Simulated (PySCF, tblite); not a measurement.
**1,2,3-trifluorobenzene (F-1,3) (C₆H₃F₃): infrared bands and NMR shifts**

What infrared bands and NMR shifts should 1,2,3-trifluorobenzene (F-1,3) (C₆H₃F₃) (`Fc1cccc(F)c1F`) show?

Computed with tblite 0.8.0 and PySCF 2.14.0, with density-fitted response routines of our own, on a single molecule in the gas phase. Atoms count from 0, in the outputs and in this text.

**1. Starting geometry**

12 atoms, charge 0, multiplicity 1; geometry from: GFN2-xTB.

Bonds of the start (Å): F0–C1 1.34, C1–C2 1.38, C2–C3 1.38, C3–C4 1.38, C4–C5 1.38, C5–F6 1.34, C5–C7 1.39, C7–F8 1.34, C7–C1 1.39, C2–H9 1.08, C3–H10 1.08, C4–H11 1.08.

**2. Vibrational analysis with GFN2-xTB**

What the job is given:

```
{"job": {"kind": "ir", "xc": "GFN2-xTB", "basis": "xTB"}, "charge": 0, "multiplicity": 1}
F     -0.766663     2.583550     0.079783
C     -0.404225     1.294209     0.039029
C     -1.377524     0.311041     0.009135
C     -1.000429    -1.019632    -0.033537
C      0.337902    -1.371211    -0.045892
C      1.302520    -0.379525    -0.015590
F      2.599290    -0.716345    -0.027845
C      0.946724     0.964221     0.027343
F      1.883980     1.919053     0.057212
H     -2.414723     0.604539     0.019955
H     -1.755981    -1.788254    -0.057608
H      0.650325    -2.402333    -0.078014
```

**Question.** This job is followed by: GIAO PBE0/pcSseg-1 NMR shielding, non-relativistic, gas phase. Predict these results of the whole session: strongest single infrared mode (GFN2-xTB); zero-point energy (GFN2-xTB); 13C shifts against TMS (PBE0/pcSseg-1, means over atoms taken as alike); 1H shifts against TMS (PBE0/pcSseg-1, means over atoms taken as alike); 19F shifts against CFCl3 (PBE0/pcSseg-1, means over atoms taken as alike).

As calculated:

| quantity | value |
| --- | --- |
| strongest single infrared mode (GFN2-xTB) | 1488 cm⁻¹, 187 km/mol |
| zero-point energy (GFN2-xTB) | 46.0 kcal/mol |
| 13C shifts against TMS (PBE0/pcSseg-1, means over atoms taken as alike) | 162.4, 150.3, 128.5, 119.0 ppm |
| 1H shifts against TMS (PBE0/pcSseg-1, means over atoms taken as alike) | 7.32, 7.26 ppm |
| 19F shifts against CFCl3 (PBE0/pcSseg-1, means over atoms taken as alike) | -139.4, -172.5 ppm |
| measured, and computed on the same scale | F0 δ -135.4, -139.4; F8 δ -161.8, -172.5 ppm |

All 30 modes are real, so the xTB geometry is a minimum. The strongest single mode, at 1488 cm⁻¹, has its largest shares on C7, C5 and C1 (the list is cut at 3 atoms). GFN2-xTB is a fitted tight-binding method: band positions and strengths are rough. Its intensities can rank the bands wrongly. At PBE0/pcSseg-1: Shielding is most anisotropic at C3 (span 230 ppm, paramagnetic term -197 ppm). 2 measured 19F shifts can be compared: mean absolute error 7.3 ppm, mean signed error -7.3 ppm. Vibration, temperature and solvent are missing from the calculation, and it holds one conformer, so part of the miss against the measured shifts is not the functional's. NICS(1)zz of -27 ppm above the planar ring from C1 marks a diatropic (aromatic) ring current.

**Sources of the measured values.**

G. Saielli, R. Bini, A. Bagno, Computational 19F NMR. 2. Organic compounds, RSC Adv. 2014, ESI (exp. from Berger-Braun-Kalinowski 1994 and Everett 1995) reports: 19F shift of F0, F6 against CFCl3 (phase not stated) -135.4 ppm; 19F shift of F8 against CFCl3 (phase not stated) -161.8 ppm.

One of the runs behind this, the PBE0/pcSseg-1 NMR shielding run (12 atoms in its input), took 18 s (wall time) on one thread (processor not recorded).
